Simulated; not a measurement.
# SiO2: relaxation and properties, part 3 of 3

This session takes SiO2 and sets out to find the equilibrium cell and compute bands, density of states and charges.

DFT r2SCAN, scalar-relativistic, plane waves, PAW. The steps go on from the part before.

**5. Static run: bands, density of states and charges**

input.yaml

```yaml
crystal:
  lattice:
    - [7.0404823903, 0.0, 0.0]
    - [0.0, 6.9127619738, 0.0]
    - [0.0, 0.0, 7.0405421668]
  atoms:
    - { symbol: Si, position: [0.499800751, 0.4999440195, 0.4473626718] }
    - { symbol: Si, position: [0.000199249, 0.5000559805, 0.9473626718] }
    - { symbol: Si, position: [0.500199249, 0.9999440195, 0.0526373282] }
    - { symbol: Si, position: [0.999800751, 5.59805e-05, 0.5526373282] }
    - { symbol: Si, position: [0.6973621507, 0.7498010727, 0.7500947705] }
    - { symbol: Si, position: [0.8026378493, 0.2501989273, 0.2500947705] }
    - { symbol: Si, position: [0.3026378493, 0.2498010727, 0.7499052295] }
    - { symbol: Si, position: [0.1973621507, 0.7501989273, 0.2499052295] }
    - { symbol: O, position: [0.564023677, 0.6813299762, 0.576449002] }
    - { symbol: O, position: [0.935976323, 0.3186700238, 0.076449002] }
    - { symbol: O, position: [0.435976323, 0.1813299762, 0.923550998] }
    - { symbol: O, position: [0.064023677, 0.8186700238, 0.423550998] }
    - { symbol: O, position: [0.1736700108, 0.0682581858, 0.6858402484] }
    - { symbol: O, position: [0.3263299892, 0.9317418142, 0.1858402484] }
    - { symbol: O, position: [0.8263299892, 0.5682581858, 0.8141597516] }
    - { symbol: O, position: [0.6736700108, 0.4317418142, 0.3141597516] }
    - { symbol: O, position: [0.0644641611, 0.6818748923, 0.0758513788] }
    - { symbol: O, position: [0.4355358389, 0.3181251077, 0.5758513788] }
    - { symbol: O, position: [0.9355358389, 0.1818748923, 0.4241486212] }
    - { symbol: O, position: [0.5644641611, 0.8181251077, 0.9241486212] }
    - { symbol: O, position: [0.6740344592, 0.0685339657, 0.1856690253] }
    - { symbol: O, position: [0.8259655408, 0.9314660343, 0.6856690253] }
    - { symbol: O, position: [0.3259655408, 0.5685339657, 0.3143309747] }
    - { symbol: O, position: [0.1740344592, 0.4314660343, 0.8143309747] }
basis:
  ecutwfc: 500
kpoints:
  mp_grid: { grid: [4, 4, 4] }
  band_path:
    path:
      - [[0.0, 0.0, 0.0], [0.0, -0.5, 0.0], [-0.5, -0.5, 0.0], [-0.5, 0.0, 0.0], [0.0, 0.0, 0.0], [0.0, 0.0, -0.5], [0.0, -0.5, -0.5], [-0.5, -0.5, -0.5], [-0.5, 0.0, -0.5], [0.0, 0.0, -0.5]]
      - [[0.0, -0.5, 0.0], [0.0, -0.5, -0.5]]
      - [[-0.5, 0.0, 0.0], [-0.5, 0.0, -0.5]]
      - [[-0.5, -0.5, 0.0], [-0.5, -0.5, -0.5]]
    npoints: 10
hamiltonian:
  xc: r2scan
scf:
  occupations: { method: gaussian, width: 0.02 }
  n_extra_bands: 60
output:
  forces: true
  stress: true
  eigenvalues: true
  populations: true
  dos: { projected: true, de: 0.02, nscf_kmesh: { grid: [6, 6, 6] } }
  bader: false
```

Command:

```console
dft run input.yaml --threads 4 --pin off --max-ram 10240MiB --backend cpu --events-out ev --progress --plain --runs-dir out
```

Log:

```text
Warning: RAYON_NUM_THREADS=4 ignored (pool sized by the plan → 4); use --threads N
scf.n_extra_bands = 60 over 64 filled bands (N_el = 128.0): the run solves 124 bands
Engine: dft, aarch64-unknown-linux-gnu
Pseudopotentials: kind: paw
Pseudopotential: Si, paw, valence charge 4, recommended cutoff 500 eV (meta_gga), Si.paw
Pseudopotential: O, paw, valence charge 6, recommended cutoff 500 eV (meta_gga), O.paw
Functional definition: r2SCAN
  parameter k0 = 0.174
  parameter k1 = 0.065
  parameter a1 = 4.9479
  exchange = r2scan_x(k0 = k0, k1 = k1, a1 = a1)
  correlation = r2scan_c
Crystal: 24 atoms, lattice volume = 342.657 Å³
Basis set: ecut = 500 eV, 8685 PW (Γ), exchange–correlation on 216×216×216 points (64 copies of the dense FFT grid, shifted against one another)
Bands: 124, of which v1, the nominal top of the filled ones, is band 64 counted from 1 (63 counted from 0)
Symmetry: 4 space group operations
Space group: P212121 (ITA 19), of the structure as read, at distance tolerance 7.0e-5 Å
k-points: 27 of 64 (time reversal used)
Non-local potential: Si, projectors of the file, l = 0: 2, l = 1: 2, l = 2: 2
Non-local potential: O, projectors of the file, l = 0: 2, l = 1: 2, l = 2: 1
PAW form: soft (Blöchl's): semilocal exchange-correlation on the pseudo side does not see the compensation charge
PAW frozen core: Si, regenerated for the run's functional (the file was generated under x = pbe(κ = 0.804, μ = 0.2195149727645171), c = pbe(β = 0.06672455060314922))
PAW frozen core: O, regenerated for the run's functional (the file was generated under x = pbe(κ = 0.804, μ = 0.2195149727645171), c = pbe(β = 0.06672455060314922))
PAW one-centre angular grid: Si, 302 points (default); XC on 160 Gauss nodes
PAW one-centre angular grid: O, 302 points (default); XC on 160 Gauss nodes
Initial density: superposition of atomic densities (neutral atoms: chi_scale 0, normalization atom), corrected by the library's trained network
Initial wavefunctions: pseudopotential atomic-orbital guess
Functional: x = r2scan, c = r2scan; τ floored in thin density (d = 2e-4 eV/Å³)
SCF iter   1: F=—  HF=-14239.943156 eV  |F-HF|=—  |Δ(HF+E_count)|=         —  Δρ=7.09e-3  dr2=1.72e-1  dr2_τ=2.12e0  ethr=1.77e-3  ⟨swp⟩=6.0  Hψ=16387  notcnv=0  defer=848
preconditioner: auto → Resta (q_TF=auto, 2.315 Å⁻¹)  ε∞=2.2  [insulator: Δε(μ)=6.393 eV  Ē_g=21.013 eV  σ=0.020 eV  W_gap=1.00  n_scr=80 (ndim 8)  ℏωp=22.7 eV  f_vac=0.221  D(μ)=0.00/eV (n_scr^D=0)  ε∞_Penn≈2.2]
SCF iter   2: F=—  HF=-14240.614198 eV  |F-HF|=—  |Δ(HF+E_count)|=   6.71e-1  Δρ=4.45e-3  dr2=4.02e-2  dr2_τ=4.31e-3  ethr=1.34e-4  ⟨swp⟩=3.0  Hψ=5871  notcnv=0  defer=1479
SCF iter   3: F=—  HF=-14240.610596 eV  |F-HF|=—  |Δ(HF+E_count)|=   3.60e-3  Δρ=8.49e-4  dr2=2.12e-3  dr2_τ=4.31e-4  ethr=3.14e-5  ⟨swp⟩=2.0  Hψ=3306  notcnv=0  defer=1479
SCF iter   4: F=—  HF=-14240.610489 eV  |F-HF|=—  |Δ(HF+E_count)|=   1.07e-4  Δρ=1.86e-4  dr2=5.64e-5  dr2_τ=6.93e-6  ethr=1.65e-6  ⟨swp⟩=2.2  Hψ=3295  notcnv=0  defer=1479
SCF iter   5: F=—  HF=-14240.610943 eV  |F-HF|=—  |Δ(HF+E_count)|=   4.54e-4  Δρ=7.56e-5  dr2=1.71e-5  dr2_τ=7.23e-7  ethr=4.41e-8  ⟨swp⟩=2.0  Hψ=3597  notcnv=0  defer=1479
SCF iter   6: F=—  HF=-14240.610944 eV  |F-HF|=—  |Δ(HF+E_count)|=   1.02e-6  Δρ=3.34e-5  dr2=3.34e-6  dr2_τ=6.20e-8  ethr=1.34e-8  ⟨swp⟩=2.0  Hψ=3593  notcnv=0  defer=1479
SCF iter   7: F=-14240.610944 eV  HF=-14240.610944 eV  |F-HF|=7.87e-9  |Δ(HF+E_count)|=   1.01e-7  Δρ=4.27e-6  dr2=5.22e-8  dr2_τ=2.29e-9  ethr=7.81e-11  ⟨swp⟩=15.1  Hψ=26203  notcnv=0
SCF 1 converged in 7 iterations: F = -14240.610944 eV  dr2 = 5.22e-8
NSCF: frozen V_eff on 124 k-points
NSCF: frozen V_eff on 64 k-points
SCF converged after 7 iterations
Free energy (F): -14240.610944 eV
Harris-Foulkes:  -14240.610944 eV  (|F-HF|=7.87e-9)
Internal energy: -14240.610944 eV  (E = F + TS)
E sigma→0 (E₀):  -14240.610944 eV
Fermi energy:    4.141224 eV
--- Per-component energies (eV) ---
  E_band       = -797.472755
  E_kinetic    = 3240.781333
  E_local      = -8958.692252  (includes V_loc(G=0)·N_el)
  E_nonlocal   = 944.036115
  E_hartree    = 3298.947709
  E_xc         = -1600.326530
  E_vxc        = -2118.954792  (∫ρ·V_xc dr)
  E_paw        = -6735.174894  (= ΣΔE_a)
  E_vpaw       = -636.414025  (= ΣTr[D̂ρ^β])
  E_aug_tail   = 0.017014  (compensation charges beyond the density's cutoff)
  E_vtau       = 133.868932  (kinetic-family band-sum trace: ∫τ·v_τ [+ j·A + Jᵃ·Aᵃ] dr)
  E_ewald      = -4429.076920
  E_core_change = -1.122519  (= ΣΔE_core)
  E_smearing   = -0.000000  (= −TS)
  E_closure    = 0.000000  (closes the sum)
  Σ components = -14240.610944   (vs F -14240.610944, Δ=0.00e0)
--- Forces (eV/Å), atoms counted from 1 ---
  atom   1  Si     0.00155876    -0.00052701     0.00064131
  atom   2  Si    -0.00155876     0.00052701     0.00064131
  atom   3  Si    -0.00155876    -0.00052701    -0.00064131
  atom   4  Si     0.00155876     0.00052701    -0.00064131
  atom   5  Si     0.00050178    -0.00226850     0.00088122
  atom   6  Si    -0.00050178     0.00226850     0.00088122
  atom   7  Si    -0.00050178    -0.00226850    -0.00088122
  atom   8  Si     0.00050178     0.00226850    -0.00088122
  atom   9  O      0.00195863    -0.00177153     0.00076653
  atom  10  O     -0.00195863     0.00177153     0.00076653
  atom  11  O     -0.00195863    -0.00177153    -0.00076653
  atom  12  O      0.00195863     0.00177153    -0.00076653
  atom  13  O     -0.00209317     0.00278542    -0.00232672
  atom  14  O      0.00209317    -0.00278542    -0.00232672
  atom  15  O      0.00209317     0.00278542     0.00232672
  atom  16  O     -0.00209317    -0.00278542     0.00232672
  atom  17  O      0.00260845    -0.00319735     0.00265138
  atom  18  O     -0.00260845     0.00319735     0.00265138
  atom  19  O     -0.00260845    -0.00319735    -0.00265138
  atom  20  O      0.00260845     0.00319735    -0.00265138
  atom  21  O     -0.00174475     0.00223907    -0.00232584
  atom  22  O      0.00174475    -0.00223907    -0.00232584
  atom  23  O      0.00174475     0.00223907     0.00232584
  atom  24  O     -0.00174475    -0.00223907     0.00232584
  max |Σ_I F_I| component: 4.77e-18 eV/Å
--- Stress (GPa, compression-positive) ---
       -0.019211       0.000000      -0.000000
        0.000000      -0.015663       0.000000
       -0.000000       0.000000      -0.019524
  P = ⅓ Tr σ = -0.0181 GPa (-0.181 kbar)
--- Band table (eV; the first three rows and the last of 27) ---
  k-point 0: bands = ["-19.4605", "-18.5586", "-18.5586", "-18.5328", "-18.5328", "-18.5136", "-18.5136", "-17.4458", "-17.4457", "-17.4313", "-17.4312", "-17.4260", "-17.3796", "-17.3744", "-17.3665", "-17.3665", "-8.5705", "-6.5888", "-6.5887", "-6.4715", "-6.4715", "-6.4694", "-6.4694", "-4.8866", "-4.7681", "-4.7681", "-4.2621", "-4.1632", "-4.1631", "-4.1040", "-4.0165", "-4.0165", "-2.0812", "-2.0812", "-2.0528", "-2.0205", "-2.0204", "-1.9010", "-1.9009", "-1.5521", "-1.5521", "-1.4448", "-1.3540", "-1.3192", "-1.3191", "-1.0490", "-0.8258", "-0.8011", "-0.8011", "-0.3973", "-0.3973", "-0.3732", "-0.3731", "-0.3527", "-0.3526", "-0.3169", "0.2739", "0.3713", "0.3714", "0.4266", "0.4266", "0.6529", "0.6529", "0.9669", "7.3156", "10.4250", "10.4251", "10.6075", "10.6076", "10.6116", "10.6117", "11.1061", "11.1061", "11.5522", "11.5756", "11.5756", "12.0145", "12.0146", "12.0351", "12.8795", "12.9604", "12.9604", "13.1417", "13.1420", "13.2669", "13.2669", "13.3046", "13.5731", "13.6385", "13.7931", "13.7932", "14.0641", "14.0642", "14.5484", "14.5485", "14.6567", "14.6568", "15.1313", "15.1648", "15.2887", "15.2888", "15.4366", "15.4367", "15.8388", "16.0881", "16.0882", "16.7474", "16.7475", "16.8185", "17.5214", "17.9188", "17.9189", "17.9814", "18.0784", "18.0784", "18.1316", "18.1316", "18.6968", "18.8815", "19.2112", "19.2113", "19.7043", "19.7043", "19.8355"]
  k-point 1: bands = ["-19.3942", "-18.9006", "-18.5546", "-18.5518", "-18.5363", "-18.5200", "-18.1156", "-17.4685", "-17.4455", "-17.4364", "-17.4301", "-17.4234", "-17.4191", "-17.3881", "-17.3833", "-17.3747", "-8.4056", "-7.2837", "-6.5602", "-6.4761", "-6.4611", "-6.4596", "-5.8124", "-4.8902", "-4.8007", "-4.6743", "-4.2956", "-4.2760", "-4.2065", "-4.1471", "-4.1188", "-4.0587", "-2.1871", "-2.1605", "-2.0719", "-2.0101", "-1.9988", "-1.8675", "-1.7726", "-1.4862", "-1.3764", "-1.3558", "-1.3521", "-1.2015", "-1.1116", "-1.0331", "-0.9672", "-0.8446", "-0.8415", "-0.8090", "-0.4775", "-0.4014", "-0.3624", "-0.3063", "-0.1419", "0.0256", "0.1802", "0.2577", "0.3262", "0.3875", "0.5110", "0.5792", "0.5938", "0.8793", "7.6564", "9.6321", "10.5533", "10.5937", "10.7018", "10.7593", "10.7823", "11.0990", "11.1527", "11.5785", "11.5966", "11.6653", "11.7920", "12.0154", "12.1165", "12.3371", "12.6198", "13.0594", "13.0780", "13.1551", "13.1909", "13.2779", "13.3402", "13.5051", "13.7124", "13.7439", "13.7803", "13.8879", "14.2435", "14.5965", "14.6072", "14.7379", "14.8408", "15.0504", "15.3160", "15.3890", "15.4945", "15.5113", "15.5495", "15.7990", "16.3732", "16.5609", "16.6757", "16.7070", "16.8605", "17.2163", "17.2681", "17.5825", "17.9172", "18.2744", "18.3278", "18.4311", "18.6312", "18.6816", "19.1634", "19.2911", "19.4981", "19.5256", "19.6651", "19.7619"]
  k-point 2: bands = ["-19.2014", "-19.2014", "-18.5452", "-18.5452", "-18.5357", "-18.5357", "-17.7396", "-17.7396", "-17.4391", "-17.4391", "-17.4129", "-17.4129", "-17.4039", "-17.4039", "-17.3956", "-17.3956", "-7.9466", "-7.9466", "-6.5060", "-6.5060", "-6.4500", "-6.4500", "-5.2469", "-5.2469", "-4.5701", "-4.5701", "-4.4302", "-4.4302", "-4.2680", "-4.2680", "-4.1171", "-4.1171", "-2.2268", "-2.2268", "-2.0906", "-2.0906", "-1.8752", "-1.8752", "-1.4207", "-1.4207", "-1.3451", "-1.3451", "-1.2200", "-1.2200", "-1.0454", "-1.0454", "-0.9854", "-0.9854", "-0.8987", "-0.8987", "-0.4746", "-0.4746", "-0.2559", "-0.2559", "0.0801", "0.0801", "0.0813", "0.0813", "0.3696", "0.3696", "0.4714", "0.4714", "0.6860", "0.6860", "8.5346", "8.5346", "10.6071", "10.6071", "10.8946", "10.8946", "11.0664", "11.0664", "11.1870", "11.1870", "11.5342", "11.5342", "11.9165", "11.9165", "12.4082", "12.4082", "12.6678", "12.6678", "12.6702", "12.6702", "13.2021", "13.2021", "13.3934", "13.3934", "13.5956", "13.5956", "14.1740", "14.1740", "14.5668", "14.5668", "14.6984", "14.6984", "15.1155", "15.1155", "15.1495", "15.1495", "15.7731", "15.7731", "15.8320", "15.8320", "16.1527", "16.1527", "17.0217", "17.0217", "17.1748", "17.1748", "17.2183", "17.2183", "18.1469", "18.1469", "18.4409", "18.4409", "18.7335", "18.7335", "19.1791", "19.1791", "19.4875", "19.4875", "19.7963", "19.7963"]
  k-point 26: bands = ["-19.0064", "-19.0064", "-19.0064", "-19.0064", "-18.0364", "-18.0364", "-18.0364", "-18.0364", "-17.4236", "-17.4236", "-17.4236", "-17.4236", "-17.3701", "-17.3701", "-17.3701", "-17.3701", "-7.5581", "-7.5581", "-7.5581", "-7.5581", "-5.2990", "-5.2990", "-5.2990", "-5.2990", "-4.4742", "-4.4742", "-4.4742", "-4.4742", "-4.4584", "-4.4584", "-4.4584", "-4.4584", "-2.2420", "-2.2420", "-2.2420", "-2.2420", "-1.5357", "-1.5357", "-1.5357", "-1.5357", "-1.2939", "-1.2939", "-1.2939", "-1.2939", "-1.0050", "-1.0050", "-1.0050", "-1.0050", "-0.7455", "-0.7455", "-0.7455", "-0.7455", "-0.0470", "-0.0470", "-0.0470", "-0.0470", "0.0311", "0.0311", "0.0311", "0.0311", "0.7825", "0.7825", "0.7825", "0.7825", "9.8735", "9.8735", "9.8735", "9.8735", "10.5857", "10.5857", "10.5857", "10.5857", "11.0915", "11.0915", "11.0915", "11.0915", "12.1351", "12.1351", "12.1351", "12.1351", "12.2987", "12.2987", "12.2987", "12.2987", "13.3850", "13.3850", "13.3850", "13.3850", "13.7935", "13.7935", "13.7935", "13.7935", "15.3245", "15.3245", "15.3245", "15.3245", "15.3417", "15.3417", "15.3417", "15.3417", "16.2067", "16.2067", "16.2067", "16.2067", "16.2452", "16.2452", "16.2452", "16.2452", "17.8432", "17.8432", "17.8432", "17.8432", "18.1665", "18.1665", "18.1665", "18.1665", "18.7491", "18.7491", "18.7491", "18.7491", "19.5594", "19.5594", "19.5594", "19.5594"]
--- Löwdin populations: 24 sites ---
  site symbol       q [e]
     0     Si      2.1235
     1     Si      2.1235
     2     Si      2.1235
     3     Si      2.1235
     4     Si      2.1235
     5     Si      2.1235
     6     Si      2.1235
     7     Si      2.1235
     8      O      6.8291
     9      O      6.8291
    10      O      6.8291
    11      O      6.8291
    12      O      6.8291
    13      O      6.8291
    14      O      6.8291
    15      O      6.8291
    16      O      6.8291
    17      O      6.8291
    18      O      6.8291
    19      O      6.8291
    20      O      6.8291
    21      O      6.8291
    22      O      6.8291
    23      O      6.8291
  spilling = 0.013646 (of n_electrons = 128.000000)
```

Run time: 8.6 min. Hardware: 4 threads of Arm Neoverse V1, shared host; peak memory 4.4 GiB.

Per atom:

```csv
atom,Löwdin electrons
Si1,2.12
Si2,2.12
Si3,2.12
Si4,2.12
Si5,2.12
Si6,2.12
Si7,2.12
Si8,2.12
O9,6.83
O10,6.83
O11,6.83
O12,6.83
O13,6.83
O14,6.83
O15,6.83
O16,6.83
O17,6.83
O18,6.83
O19,6.83
O20,6.83
O21,6.83
O22,6.83
O23,6.83
O24,6.83
```

The Löwdin counts miss 1.75 of the 128 electrons, which the atomic orbitals do not span, so they are no charges.

bands.tsv at the labelled points (eV, zero at the valence-band top; the bands nearest the gap):

```tsv
point	band 61	band 62	band 63	band 64	band 65	band 66	band 67	band 68
Γ	-0.54	-0.31	-0.31	0.00	6.35	9.46	9.46	9.64
X	-0.55	-0.55	-0.40	-0.40	7.64	7.64	9.99	9.99
S	-0.28	-0.28	-0.28	-0.28	8.49	8.49	8.49	8.49
Y	-0.50	-0.50	-0.28	-0.28	7.57	7.57	9.64	9.64
Γ	-0.54	-0.31	-0.31	0.00	6.35	9.46	9.46	9.64
Z	-0.50	-0.50	-0.28	-0.28	7.57	7.57	9.64	9.64
U	-0.28	-0.28	-0.28	-0.28	8.49	8.49	8.49	8.49
R	-0.19	-0.19	-0.19	-0.19	8.91	8.91	8.91	8.91
T	-0.50	-0.50	-0.50	-0.50	8.46	8.46	8.46	8.46
Z	-0.50	-0.50	-0.28	-0.28	7.57	7.57	9.64	9.64
X	-0.55	-0.55	-0.40	-0.40	7.64	7.64	9.99	9.99
U	-0.28	-0.28	-0.28	-0.28	8.49	8.49	8.49	8.49
Y	-0.50	-0.50	-0.28	-0.28	7.57	7.57	9.64	9.64
T	-0.50	-0.50	-0.50	-0.50	8.46	8.46	8.46	8.46
S	-0.28	-0.28	-0.28	-0.28	8.49	8.49	8.49	8.49
R	-0.19	-0.19	-0.19	-0.19	8.91	8.91	8.91	8.91
```

Highest filled and lowest empty level along the path:

```
distance (1/Å)  highest filled (eV)  lowest empty (eV)
          0.00                 0.00               6.35
          0.18                -0.07               6.58
          0.36                -0.28               7.22
          0.54                -0.38               7.67
          0.72                -0.31               7.96
          0.90                -0.28               8.49
          1.08                -0.22               7.93
          1.26                -0.27               7.61
          1.44                -0.20               7.17
          1.62                -0.06               6.57
          1.80                 0.00               6.35
          1.98                -0.06               6.57
          2.16                -0.20               7.17
          2.34                -0.27               7.61
          2.52                -0.22               7.93
          2.70                -0.28               8.49
          2.88                -0.24               8.59
          3.06                -0.19               8.84
          3.24                -0.20               8.84
          3.42                -0.33               8.57
          3.60                -0.50               8.46
          3.78                -0.41               7.90
          3.96                -0.30               7.61
          4.09                -0.39               7.64
          4.27                -0.33               7.87
          4.45                -0.28               8.34
          4.58                -0.30               7.61
          4.76                -0.41               7.90
          4.94                -0.50               8.46
          5.08                -0.26               8.55
          5.25                -0.20               8.78
```

States per cell in windows of 1 eV, from dos.tsv and pdos.tsv (zero at the valence-band top):

```
from  to  total  Si 3p  O 2s   O 2p
  -6  -5  16.38   3.19  0.06  12.88
  -5  -4   0.11   0.02  0.00   0.09
  -4  -3   5.74   0.66  0.26   4.70
  -3  -2  20.35   1.08  0.48  18.33
  -2  -1  20.09   0.55  0.23  18.90
  -1   0  17.80   0.21  0.14  17.24
   0   1   0.02   0.00  0.00   0.02
   1   2   0.00   0.00  0.00   0.00
   2   3   0.00   0.00  0.00   0.00
   3   4   0.00   0.00  0.00   0.00
   4   5   0.00   0.00  0.00   0.00
   5   6   0.00   0.00  0.00   0.00
   6   7   0.31   0.04  0.06   0.01
   7   8   1.42   0.36  0.26   0.08
   8   9   3.03   1.05  0.53   0.22
   9  10   7.45   3.58  1.01   0.53
  10  11  16.31   7.72  1.47   1.26
```

A further 48 or so states lie below the table's range.

**6. Summary of results**

This closing draws on all 3 parts. Changes of volume or cell count from the first structure of part 1.

| quantity | value |
| --- | --- |
| relaxed cell (conventional) | a = 4.978 Å, b = 4.978 Å, c = 6.913 Å, α = 90.00°, β = 90.00°, γ = 90.00° |
| space group (0.01 Å) | P4_12_12 (No. 92) |
| volume | 14.28 Å³/atom |
| formation energy (elements from runs with the same settings, not shown) | -3.01 eV/atom |
| gap | 6.35 eV, direct on the path |

The relaxed volume is 8.3 % smaller than at the start. The shape changed too: the edges of the input's cell moved by -0.7, -4.3, -3.6 %. The gap is 6.35 eV, with the valence top at Γ and the conduction bottom at Γ on the path. Of the projected weight, the top eV of the valence band is O 2p (98 %), and the lowest eV of the conduction band Si 3s (50 %) and O 2s (23 %).

The gaps are Kohn-Sham values of a semilocal functional, not quasiparticle or optical gaps. Such gaps usually fall short of the measured ones.
